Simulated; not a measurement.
# YGe2Rh2: relaxation and properties, part 2 of 3

The task, for YGe2Rh2: relax cell and atoms, see whether it has a gap, which orbitals make up the states near it and how charge is shared and compare with the cell as listed.

DFT PBE, scalar-relativistic, plane waves, PAW. The steps go on from the part before.

## 3. The relaxation

input.yaml

```yaml
crystal:
  lattice:
    - [-2.0515, 2.0515, 5.1035]
    - [2.0515, -2.0515, 5.1035]
    - [2.0515, 2.0515, -5.1035]
  atoms:
    - { symbol: "Y", position: [0.0, 0.0, 0.0] }
    - { symbol: Ge, position: [0.378, 0.378, 0.0] }
    - { symbol: Ge, position: [0.622, 0.622, 0.0] }
    - { symbol: Rh, position: [0.75, 0.25, 0.5] }
    - { symbol: Rh, position: [0.25, 0.75, 0.5] }
basis:
  ecutwfc: 420
kpoints:
  mp_grid: { grid: [12, 12, 12] }
hamiltonian:
  xc: pbe
scf:
  occupations: { method: gaussian, width: 0.1 }
output:
  forces: true
  stress: true
  eigenvalues: true
  write_density: true
  write_potential: true
  elf: true
  volumetric_format: npy
relax:
  adjacent_minimum: "off"
  f_tol: 0.005
  max_steps: 80
  cell: { stress_tol: 0.05 }
```

Started as:

```console
dft run input.yaml --threads 2 --pin off --max-ram 5120MiB --backend cpu --events-out ev --progress --plain --runs-dir out
```

The program printed:

```text
Warning: RAYON_NUM_THREADS=2 ignored (pool sized by the plan → 2); use --threads N
Engine: dft, x86_64-unknown-linux-gnu
Pseudopotentials: kind: paw
Pseudopotential: Y, paw, valence charge 11, recommended cutoff 420 eV (normal), Y.paw
Pseudopotential: Ge, paw, valence charge 14, recommended cutoff 420 eV (normal), Ge.paw
Pseudopotential: Rh, paw, valence charge 17, recommended cutoff 420 eV (normal), Rh.paw
Functional definition: PBE
  parameter kappa = 0.804
  parameter beta = 0.06672455060314922
  exchange = pbe_x(kappa = kappa, mu = beta*pi^2/3)
  correlation = pbe_c(beta = beta)
Crystal: 5 atoms, lattice volume = 85.915 Å³
Basis set: ecut = 420 eV, 1677 PW (Γ), exchange–correlation on 80×80×80 points (8 copies of the dense FFT grid, shifted against one another)
Bands: 44, of which v1, the nominal top of the filled ones, is band 37 counted from 1 (36 counted from 0)
Symmetry: 16 space group operations
Space group: I4/mmm (ITA 139), of the structure as read, at distance tolerance 4.4e-5 Å
k-points: 163 of 1728
Non-local potential: Y, projectors of the file, l = 0: 3, l = 1: 2, l = 2: 2, l = 3: 1
Non-local potential: Ge, projectors of the file, l = 0: 2, l = 1: 2, l = 2: 3, l = 3: 1
Non-local potential: Rh, projectors of the file, l = 0: 3, l = 1: 2, l = 2: 2, l = 3: 1
PAW form: soft (Blöchl's): semilocal exchange-correlation on the pseudo side does not see the compensation charge
PAW one-centre angular grid: Y, 590 points (default); XC on 64 Gauss nodes
PAW one-centre angular grid: Ge, 590 points (default); XC on 64 Gauss nodes
PAW one-centre angular grid: Rh, 590 points (default); XC on 64 Gauss nodes
Initial density: superposition of atomic densities (neutral atoms: chi_scale 0, normalization atom), corrected by the library's trained network
Initial wavefunctions: pseudopotential atomic-orbital guess
Functional: x = pbe(κ = 0.804, μ = 0.2195149727645171), c = pbe(β = 0.06672455060314922)
SCF iter   1: F=—  HF=-25248.810081 eV  |F-HF|=—  |Δ(HF+E_count)|=         —  Δρ=3.18e-3  dr2=7.46e-3  ethr=1.77e-3  ⟨swp⟩=5.8  Hψ=24234  notcnv=0  defer=2
preconditioner: auto → Kerker (q_TF=auto, 2.655 Å⁻¹)  [metal: Δε(μ)=0.005 eV  Ē_g=16.296 eV  σ=0.100 eV  W_gap=0.03  n_scr=32 (ndim 8)  ℏωp=29.7 eV  f_vac=0.000  D(μ)=2.46/eV (n_scr^D=14)]
SCF iter   2: F=—  HF=-25248.811646 eV  |F-HF|=—  |Δ(HF+E_count)|=   1.56e-3  Δρ=1.64e-3  dr2=3.50e-3  ethr=1.02e-5  ⟨swp⟩=2.0  Hψ=10049  notcnv=0  defer=2
SCF iter   3: F=—  HF=-25248.811050 eV  |F-HF|=—  |Δ(HF+E_count)|=   5.95e-4  Δρ=4.72e-4  dr2=4.03e-4  ethr=4.79e-6  ⟨swp⟩=2.1  Hψ=9421  notcnv=0  defer=2
SCF iter   4: F=—  HF=-25248.810950 eV  |F-HF|=—  |Δ(HF+E_count)|=   9.99e-5  Δρ=1.76e-4  dr2=5.51e-5  ethr=5.53e-7  ⟨swp⟩=2.7  Hψ=11967  notcnv=0  defer=2
SCF iter   5: F=—  HF=-25248.810935 eV  |F-HF|=—  |Δ(HF+E_count)|=   1.52e-5  Δρ=8.21e-5  dr2=3.79e-6  ethr=7.54e-8  ⟨swp⟩=2.0  Hψ=11372  notcnv=0  defer=2
SCF iter   6: F=—  HF=-25248.810934 eV  |F-HF|=—  |Δ(HF+E_count)|=   8.87e-7  Δρ=3.71e-5  dr2=8.11e-7  ethr=5.19e-9  ⟨swp⟩=2.0  Hψ=10960  notcnv=0  defer=2
SCF iter   7: F=-25248.810934 eV  HF=-25248.810934 eV  |F-HF|=3.92e-9  |Δ(HF+E_count)|=   7.76e-9  Δρ=1.02e-5  dr2=7.27e-8  ethr=1.37e-10  ⟨swp⟩=9.7  Hψ=46843  notcnv=0
SCF 1 converged in 7 iterations: F = -25248.810934 eV  dr2 = 7.27e-8
relax step   1: F+E_penalty+E_count = -25248.81093413 eV  Δ(F+E_penalty+E_count) = +0.000e0 eV  max|allowed force component| = 2.773e-1 eV/Å  Δτ_max = 0.0000 Å  P = +5.078 GPa  Ω = 85.915 Å³  (7 SCF iters, dr2 threshold 1.00e-7 eV, accepted)
Crystal: 5 atoms, lattice volume = 89.625 Å³
Basis set: ecut = 420 eV, 1701 PW (Γ), exchange–correlation on 80×80×80 points (8 copies of the dense FFT grid, shifted against one another)
Initial density: handed on by an earlier stage of this run
Initial wavefunctions: those handed on with the density
iter 1 solved again at ethr=2.21e-4 eV; its pass at ethr=3.10e-3 eV (dr2=1.61e-1 eV) is discarded
SCF iter   1: F=—  HF=-25248.872584 eV  |F-HF|=—  |Δ(HF+E_count)|=         —  Δρ=9.15e-3  dr2=1.63e-1  ethr=2.21e-4  ⟨swp⟩=1.0  Hψ=30631  notcnv=0
preconditioner: auto → Kerker (q_TF=auto, 2.637 Å⁻¹)  [metal: Δε(μ)=0.004 eV  Ē_g=16.128 eV  σ=0.100 eV  W_gap=0.02  n_scr=32 (ndim 8)  ℏωp=29.1 eV  f_vac=0.000  D(μ)=2.70/eV (n_scr^D=14)]
SCF iter   2: F=—  HF=-25248.857409 eV  |F-HF|=—  |Δ(HF+E_count)|=   1.52e-2  Δρ=4.03e-3  dr2=4.31e-2  ethr=2.21e-4  ⟨swp⟩=1.0  Hψ=7172  notcnv=0
SCF iter   3: F=—  HF=-25248.852144 eV  |F-HF|=—  |Δ(HF+E_count)|=   5.26e-3  Δρ=9.80e-4  dr2=2.72e-3  ethr=5.91e-5  ⟨swp⟩=1.5  Hψ=7393  notcnv=0
SCF iter   4: F=—  HF=-25248.851692 eV  |F-HF|=—  |Δ(HF+E_count)|=   4.52e-4  Δρ=3.09e-4  dr2=1.31e-4  ethr=3.73e-6  ⟨swp⟩=2.0  Hψ=11627  notcnv=0
SCF iter   5: F=—  HF=-25248.851619 eV  |F-HF|=—  |Δ(HF+E_count)|=   7.29e-5  Δρ=1.50e-4  dr2=3.15e-5  ethr=1.79e-7  ⟨swp⟩=2.0  Hψ=11441  notcnv=0
SCF iter   6: F=—  HF=-25248.851611 eV  |F-HF|=—  |Δ(HF+E_count)|=   8.29e-6  Δρ=3.79e-5  dr2=1.97e-6  ethr=4.31e-8  ⟨swp⟩=2.0  Hψ=11582  notcnv=0
SCF iter   7: F=-25248.851610 eV  HF=-25248.851610 eV  |F-HF|=9.17e-8  |Δ(HF+E_count)|=   2.99e-7  Δρ=1.24e-5  dr2=1.81e-7  ethr=6.85e-10  ⟨swp⟩=9.2  Hψ=49214  notcnv=0
SCF 2 converged in 7 iterations: F = -25248.851610 eV  dr2 = 1.81e-7
relax step   2: F+E_penalty+E_count = -25248.85161018 eV  Δ(F+E_penalty+E_count) = -4.068e-2 eV  max|allowed force component| = 2.717e-2 eV/Å  Δτ_max = 0.0004 Å  P = -1.322 GPa  Ω = 89.625 Å³  energy of the carried Pulay correction = -1.442e-3 eV  (7 SCF iters, dr2 threshold 5.00e-7 eV, accepted)
Crystal: 5 atoms, lattice volume = 88.774 Å³
Basis set: ecut = 420 eV, 1693 PW (Γ), exchange–correlation on 80×80×80 points (8 copies of the dense FFT grid, shifted against one another)
iter 1 solved again at ethr=1.42e-5 eV; its pass at ethr=3.10e-3 eV (dr2=1.03e-2 eV) is discarded
SCF iter   1: F=—  HF=-25248.857103 eV  |F-HF|=—  |Δ(HF+E_count)|=         —  Δρ=2.30e-3  dr2=9.83e-3  ethr=1.42e-5  ⟨swp⟩=1.1  Hψ=30039  notcnv=0
preconditioner: auto → Kerker (q_TF=auto, 2.641 Å⁻¹)  [metal: Δε(μ)=0.007 eV  Ē_g=16.128 eV  σ=0.100 eV  W_gap=0.04  n_scr=32 (ndim 8)  ℏωp=29.2 eV  f_vac=0.000  D(μ)=2.38/eV (n_scr^D=14)]
SCF iter   2: F=—  HF=-25248.856186 eV  |F-HF|=—  |Δ(HF+E_count)|=   9.17e-4  Δρ=1.05e-3  dr2=2.72e-3  ethr=1.35e-5  ⟨swp⟩=1.0  Hψ=7172  notcnv=0
SCF iter   3: F=—  HF=-25248.855837 eV  |F-HF|=—  |Δ(HF+E_count)|=   3.49e-4  Δρ=2.33e-4  dr2=1.66e-4  ethr=3.73e-6  ⟨swp⟩=1.5  Hψ=7393  notcnv=0
SCF iter   4: F=—  HF=-25248.855806 eV  |F-HF|=—  |Δ(HF+E_count)|=   3.10e-5  Δρ=7.43e-5  dr2=8.18e-6  ethr=2.27e-7  ⟨swp⟩=2.9  Hψ=11545  notcnv=0
SCF iter   5: F=—  HF=-25248.855803 eV  |F-HF|=—  |Δ(HF+E_count)|=   3.26e-6  Δρ=3.73e-5  dr2=1.87e-6  ethr=1.12e-8  ⟨swp⟩=2.0  Hψ=11506  notcnv=0
SCF iter   6: F=-25248.855802 eV  HF=-25248.855802 eV  |F-HF|=4.60e-8  |Δ(HF+E_count)|=   7.43e-7  Δρ=1.02e-5  dr2=1.12e-7  ethr=6.85e-10  ⟨swp⟩=9.1  Hψ=52835  notcnv=0
SCF 3 converged in 6 iterations: F = -25248.855802 eV  dr2 = 1.12e-7
  Residual-converged pass: ⟨swp⟩=1.0  Hψ=7824  notcnv=0  max |occ|·‖R‖ = 7.0e-9 eV (tolerance 1.0e-8 eV)  dr2=1.12e-7  dr2_onsite=6.81e-9  max |Δocc| = 1.4e-10
relax step   3: F+E_penalty+E_count = -25248.85580219 eV  Δ(F+E_penalty+E_count) = -4.192e-3 eV  max|allowed force component| = 1.479e-2 eV/Å  Δτ_max = 0.0039 Å  P = -0.070 GPa  Ω = 88.774 Å³  energy of the carried Pulay correction = -1.117e-3 eV  (6 SCF iters, dr2 threshold 5.00e-7 eV, accepted)
Crystal: 5 atoms, lattice volume = 88.741 Å³
iter 1 solved again at ethr=6.85e-9 eV; its pass at ethr=3.10e-3 eV (dr2=5.00e-6 eV) is discarded
SCF iter   1: F=—  HF=-25248.855846 eV  |F-HF|=—  |Δ(HF+E_count)|=         —  Δρ=8.99e-5  dr2=5.48e-6  ethr=6.85e-9  ⟨swp⟩=3.1  Hψ=30926  notcnv=0
preconditioner: auto → Kerker (q_TF=auto, 2.641 Å⁻¹)  [metal: Δε(μ)=0.010 eV  Ē_g=16.137 eV  σ=0.100 eV  W_gap=0.06  n_scr=32 (ndim 8)  ℏωp=29.2 eV  f_vac=0.000  D(μ)=2.39/eV (n_scr^D=14)]
SCF iter   2: F=—  HF=-25248.855843 eV  |F-HF|=—  |Δ(HF+E_count)|=   3.87e-6  Δρ=4.37e-5  dr2=1.25e-6  ethr=6.85e-9  ⟨swp⟩=1.0  Hψ=7172  notcnv=0
SCF iter   3: F=—  HF=-25248.855842 eV  |F-HF|=—  |Δ(HF+E_count)|=   1.18e-7  Δρ=9.61e-6  dr2=1.08e-7  ethr=1.71e-9  ⟨swp⟩=1.8  Hψ=9648  notcnv=0
iter 4 did not close the SCF: its close was put off for the readings that it lacked (scf_convergence_deferred on its scf_iter line)
SCF iter   4: F=-25248.855842 eV  HF=-25248.855842 eV  |F-HF|=2.45e-8  |Δ(HF+E_count)|=   1.32e-8  Δρ=3.81e-6  dr2=1.77e-8  ethr=1.48e-10  ⟨swp⟩=2.0  Hψ=10641  notcnv=0
iter 5 did not close the SCF: its close was put off for the readings that it lacked (scf_convergence_deferred on its scf_iter line)
SCF iter   5: F=-25248.855842 eV  HF=-25248.855842 eV  |F-HF|=1.22e-9  |Δ(HF+E_count)|=   9.27e-9  Δρ=1.79e-6  dr2=2.93e-9  ethr=2.43e-11  ⟨swp⟩=2.0  Hψ=11510  notcnv=0
SCF iter   6: F=-25248.855842 eV  HF=-25248.855842 eV  |F-HF|=1.53e-10  |Δ(HF+E_count)|=  1.53e-10  Δρ=4.94e-7  dr2=2.27e-10  ethr=4.02e-12  ⟨swp⟩=4.0  Hψ=37422  notcnv=0
SCF 4 converged in 6 iterations: F = -25248.855842 eV  dr2 = 2.27e-10
relax step   4: F+E_penalty+E_count = -25248.85584239 eV  Δ(F+E_penalty+E_count) = -4.020e-5 eV  max|allowed force component| = 2.060e-3 eV/Å  Δτ_max = 0.0006 Å  P = -0.002 GPa  Ω = 88.741 Å³  energy of the carried Pulay correction = -1.104e-3 eV  (6 SCF iters, dr2 threshold 3.53e-8 eV, accepted)
Initial wavefunctions: pseudopotential atomic-orbital guess (no wavefunctions were taken with the density)
iter 1 solved again at ethr=2.02e-7 eV; its pass at ethr=3.10e-3 eV (dr2=1.48e-4 eV) is discarded
SCF iter   1: F=—  HF=-25248.854366 eV  |F-HF|=—  |Δ(HF+E_count)|=         —  Δρ=8.23e-4  dr2=1.33e-5  ethr=2.02e-7  ⟨swp⟩=3.0  Hψ=40210  notcnv=0
preconditioner: auto → Kerker (q_TF=auto, 2.641 Å⁻¹)  [metal: Δε(μ)=0.011 eV  Ē_g=16.138 eV  σ=0.100 eV  W_gap=0.06  n_scr=32 (ndim 8)  ℏωp=29.2 eV  f_vac=0.000  D(μ)=2.39/eV (n_scr^D=14)]
SCF iter   2: F=—  HF=-25248.856251 eV  |F-HF|=—  |Δ(HF+E_count)|=   1.89e-3  Δρ=4.18e-4  dr2=3.37e-6  ethr=1.82e-8  ⟨swp⟩=1.7  Hψ=7376  notcnv=0
SCF iter   3: F=—  HF=-25248.856891 eV  |F-HF|=—  |Δ(HF+E_count)|=   6.40e-4  Δρ=1.35e-5  dr2=3.19e-8  ethr=4.62e-9  ⟨swp⟩=1.6  Hψ=7366  notcnv=0
SCF iter   4: F=—  HF=-25248.856892 eV  |F-HF|=—  |Δ(HF+E_count)|=   4.47e-7  Δρ=2.51e-6  dr2=2.91e-9  ethr=4.37e-11  ⟨swp⟩=2.0  Hψ=11653  notcnv=0
SCF iter   5: F=—  HF=-25248.856892 eV  |F-HF|=—  |Δ(HF+E_count)|=   1.12e-9  Δρ=8.06e-7  dr2=4.71e-10  ethr=3.99e-12  ⟨swp⟩=2.5  Hψ=12873  notcnv=0
SCF iter   6: F=—  HF=-25248.856892 eV  |F-HF|=—  |Δ(HF+E_count)|=  4.37e-11  Δρ=2.36e-7  dr2=9.36e-11  ethr=1.00e-12  ⟨swp⟩=2.0  Hψ=9022  notcnv=0
SCF iter   7: F=-25248.856892 eV  HF=-25248.856892 eV  |F-HF|=1.09e-11  |Δ(HF+E_count)|=  3.64e-12  Δρ=8.13e-8  dr2=1.36e-11  ethr=1.00e-12  ⟨swp⟩=5.0  Hψ=28012  notcnv=0
SCF 5 converged in 7 iterations: F = -25248.856892 eV  dr2 = 1.36e-11
relax step   5: F+E_penalty+E_count = -25248.85689167 eV  Δ(F+E_penalty+E_count) = -1.049e-3 eV  max|allowed force component| = 2.249e-3 eV/Å  Δτ_max = 0.0000 Å  P = -0.005 GPa  Ω = 88.741 Å³  stress off target by 5.88e-3 GPa  SCF on the basis re-selected at this cell (its energy is not comparable with the rows above)  (7 SCF iters)
basis re-selected at this cell: Δ(F+E_penalty+E_count) = -1.049e-3 eV, ΔP = -0.003 GPa vs the last step (what re-selecting the basis moved, of the pressure what is left beyond the Pulay correction that the steps carried, after the strain that the cell walked since its last selection, with what the two solves' SCF thresholds leave and, on support functions, any second-order correction that the steps lacked; it is no measure of the basis error at this ecutwfc). This SCF's stress stands 5.88e-3 GPa from its target on what of the cell is left free (relax.cell.stress_tol is 5.00e-2 GPa) and its largest allowed force component is 2.25e-3 eV/Å (relax.f_tol is 5.00e-3 eV/Å): within both
SCF converged after 7 iterations
Free energy (F): -25248.856892 eV
Harris-Foulkes:  -25248.856892 eV  (|F-HF|=1.09e-11)
Internal energy: -25248.844960 eV  (E = F + TS)
E sigma→0 (E₀):  -25248.850926 eV
Entropy (-TS):   -0.011932 eV (-2.386 meV/atom)
Fermi energy:    15.331195 eV
--- Per-component energies (eV) ---
  E_band       = -577.650038
  E_kinetic    = 1680.608301
  E_local      = -9421.175307  (includes V_loc(G=0)·N_el)
  E_nonlocal   = 1598.543562
  E_hartree    = 3840.227223
  E_xc         = -771.416991
  E_vxc        = -889.809613  (∫ρ·V_xc dr)
  E_paw        = -14041.983703  (= ΣΔE_a)
  E_vpaw       = -1226.274219  (= ΣTr[D̂ρ^β])
  E_aug_tail   = 0.002523  (compensation charges beyond the density's cutoff)
  E_ewald      = -8133.650568
  E_smearing   = -0.011932  (= −TS)
  E_closure    = 0.000000  (closes the sum)
  Σ components = -25248.856892   (vs F -25248.856892, Δ=0.00e0)
--- Forces (eV/Å), atoms counted from 1 ---
  atom   1  Y      0.00000000    -0.00000000    -0.00000000
  atom   2  Ge    -0.00000000    -0.00000000    -0.00224870
  atom   3  Ge     0.00000000    -0.00000000     0.00224870
  atom   4  Rh     0.00000000    -0.00000000     0.00000000
  atom   5  Rh    -0.00000000    -0.00000000     0.00000000
  max |Σ_I F_I| component: 2.08e-17 eV/Å
--- Stress (GPa, compression-positive) ---
       -0.005880       0.000000       0.000000
        0.000000      -0.005880       0.000000
        0.000000      -0.000000      -0.003465
  P = ⅓ Tr σ = -0.0051 GPa (-0.051 kbar)
--- Band table (eV; the first three rows and the last of 163) ---
  k-point 0: bands = ["-63.2395", "-63.2134", "-31.2664", "-31.2664", "-31.1115", "-31.1115", "-31.1017", "-31.0666", "-27.6248", "-9.2551", "-9.1967", "-9.1967", "-9.1303", "-9.1269", "-9.1220", "-9.1199", "-9.1199", "-9.1071", "-9.0724", "-7.5965", "-7.5965", "-7.5847", "4.0198", "7.0012", "9.2868", "10.8788", "10.8788", "11.0873", "11.9663", "13.0066", "13.0066", "13.4449", "13.6241", "14.2423", "14.5261", "14.5261", "14.9398", "15.3003", "17.5763", "17.5763", "17.8278", "18.4051", "18.9202", "20.5087"]
  k-point 1: bands = ["-63.2386", "-63.2142", "-31.2678", "-31.2552", "-31.1233", "-31.1105", "-31.1005", "-31.0678", "-27.6243", "-9.2550", "-9.1971", "-9.1964", "-9.1302", "-9.1266", "-9.1231", "-9.1203", "-9.1202", "-9.1074", "-9.0718", "-7.6026", "-7.6009", "-7.5840", "4.1233", "7.0204", "9.4111", "10.6809", "10.9470", "11.2109", "11.8828", "12.8416", "13.1506", "13.3855", "13.6195", "14.1243", "14.1418", "14.5208", "14.8732", "15.5406", "16.5338", "17.8235", "18.1974", "18.7222", "19.7689", "19.7832"]
  k-point 2: bands = ["-63.2362", "-63.2166", "-31.2715", "-31.2243", "-31.1557", "-31.1077", "-31.0971", "-31.0708", "-27.6229", "-9.2548", "-9.1983", "-9.1961", "-9.1301", "-9.1258", "-9.1252", "-9.1214", "-9.1211", "-9.1085", "-9.0703", "-7.6182", "-7.6131", "-7.5816", "4.4025", "7.0735", "9.7071", "10.3614", "11.1410", "11.4519", "11.7788", "12.2433", "13.3039", "13.3727", "13.5125", "13.6574", "13.8300", "14.4976", "14.7527", "15.7569", "15.7948", "18.3803", "18.3963", "18.9695", "18.9891", "20.2861"]
  k-point 162: bands = ["-63.2395", "-63.2134", "-31.2665", "-31.2665", "-31.1115", "-31.1115", "-31.1023", "-31.0666", "-27.6238", "-9.2550", "-9.1961", "-9.1961", "-9.1367", "-9.1207", "-9.1207", "-9.1206", "-9.1168", "-9.1124", "-9.0711", "-7.5969", "-7.5953", "-7.5953", "4.8703", "5.6107", "9.5949", "10.9033", "10.9033", "11.1089", "11.6593", "12.6111", "12.6259", "12.6259", "14.2431", "14.8581", "14.8581", "15.3002", "15.3296", "16.4926", "17.6567", "18.2279", "18.3303", "18.3303", "18.6271", "20.0864"]
--- Relaxed structure (4 steps of the walk, 4 accepted, 1 SCFs on fresh bases) ---
  F+E_penalty+E_count = -25248.85689167 eV   max|allowed force component| = 2.249e-3 eV/Å   (the final SCF, on the basis selected at the relaxed cell)
  cell:  # Å, volume = 88.7411 Å³
    - [-2.066921040779392, 2.066921040779392, 5.192984160265617]
    - [2.066921040779392, -2.066921040779392, 5.192984160265617]
    - [2.066921040779392, 2.066921040779392, -5.192984160265617]
  atoms:
    - { symbol: Y, position: [2.124428671471549e-20, 2.124428671471543e-20, -3.3591119094616513e-35] }
    - { symbol: Ge, position: [0.37828082638079397, 0.37828082638079397, -1.0847430279868076e-35] }
    - { symbol: Ge, position: [0.6217191736192059, 0.6217191736192059, -2.7244390470587926e-35] }
    - { symbol: Rh, position: [0.75, 0.24999999999999997, 0.5] }
    - { symbol: Rh, position: [0.24999999999999997, 0.75, 0.5] }
```

Run time: 3.3 min. Hardware: 2 threads of an x86-64 CPU, shared host; peak memory 0.79 GiB.

Step by step:

| step | E - E(step 1) (eV/cell) | largest force component (eV/Å) | pressure (GPa) | volume (Å³) |
| --- | --- | --- | --- | --- |
| 1 | 0.0000 | 0.2773 | 5.08 | 85.92 |
| 2 | -0.0407 | 0.0272 | -1.32 | 89.63 |
| 3 | -0.0449 | 0.0148 | -0.07 | 88.77 |
| 4 | -0.0449 | 0.0021 | 0.00 | 88.74 |
| 5 | -0.0460 | 0.0022 | -0.01 | 88.74 |

Step 1 is the start. Step 5 repeats the geometry before it on a plane-wave basis chosen anew for that cell, so its energy need not be comparable with the rows above.

Lengths and angles in the start's conventional setting:

|  | before | after | change |
| --- | --- | --- | --- |
| a (Å) | 4.103 | 4.134 | +0.8 % |
| b (Å) | 4.103 | 4.134 | +0.8 % |
| c (Å) | 10.207 | 10.386 | +1.8 % |
| volume (Å³/atom) | 17.18 | 17.75 | +3.3 % |
| shortest distance (Å) | 2.432 | 2.459 | +1.1 % |
| space group (0.01 Å) | I4/mmm | I4/mmm | same |

The run keeps the 16 symmetry operations of the start, so it could not have lowered the symmetry.

Axes a, b and c in the maps are those of this run's conventional cell (a, b, c = 4.134, 4.134, 10.386 Å).

Density in a lattice plane of the grid's cell (edges 4.13 and 10.39 Å, at 0.000 of the third edge), which holds Y and Ge and Rh.

Ten even steps from '0' (0.07 e/Å³) to '9' (30.46 e/Å³):
```
0000000000
0000000000
0000000000
0000121000
0000343000
0000121000
7100000001
9100000001
0000000000
0000000000
0000000000
9100000001
7100000001
0000121000
0000343000
0000121000
0000000000
0000000000
0000000000
0100000001
```
Columns run along the first of these edges and rows up along the second, over one cell in 10 and 20 even steps from the bottom left corner. Atoms in the plane (fractional): Y at (0.00, 0.00), Ge at (0.00, 0.38), Ge at (0.00, 0.62), Rh at (0.50, 0.75), Rh at (0.50, 0.25).

ELF in the same plane.

Ten even steps from ' ' (0.03) to '@' (0.86):
```
@@@@**  ..::..  **@@
==::  ::------::  ::
    ::::::::::::::  
....::--######--::..
----::++%%@@%%++::--
----==--**##**--==--
  ..====::::::====..
    ==++==--==++==  
--======--::--======
##**++--::..::--++**
--======--::--======
    ==++==--==++==  
  ..====::::::====..
----==--**##**--==--
----::++%%@@%%++::--
....::--######--::..
    ::::::::::::::  
==::  ::------::  ::
@@@@**  ..::..  **@@
--@@@@    ..    @@@@
```
Columns run along the first of these edges and rows up along the second, over one cell in 10 and 20 even steps from the bottom left corner. Atoms in the plane (fractional): Y at (0.00, 0.00), Ge at (0.00, 0.38), Ge at (0.00, 0.62), Rh at (0.50, 0.75), Rh at (0.50, 0.25).

Both are smooth fields of the valence electrons: close to the nuclei they are not physical.

The highest ELF values outside the cores: 0.62 on the Ge–Ge line, 1.3 Å from Ge; 0.50 beside Ge, off the lines to its neighbours, 1.3 Å from Ge.

[end of part 2 of 3]
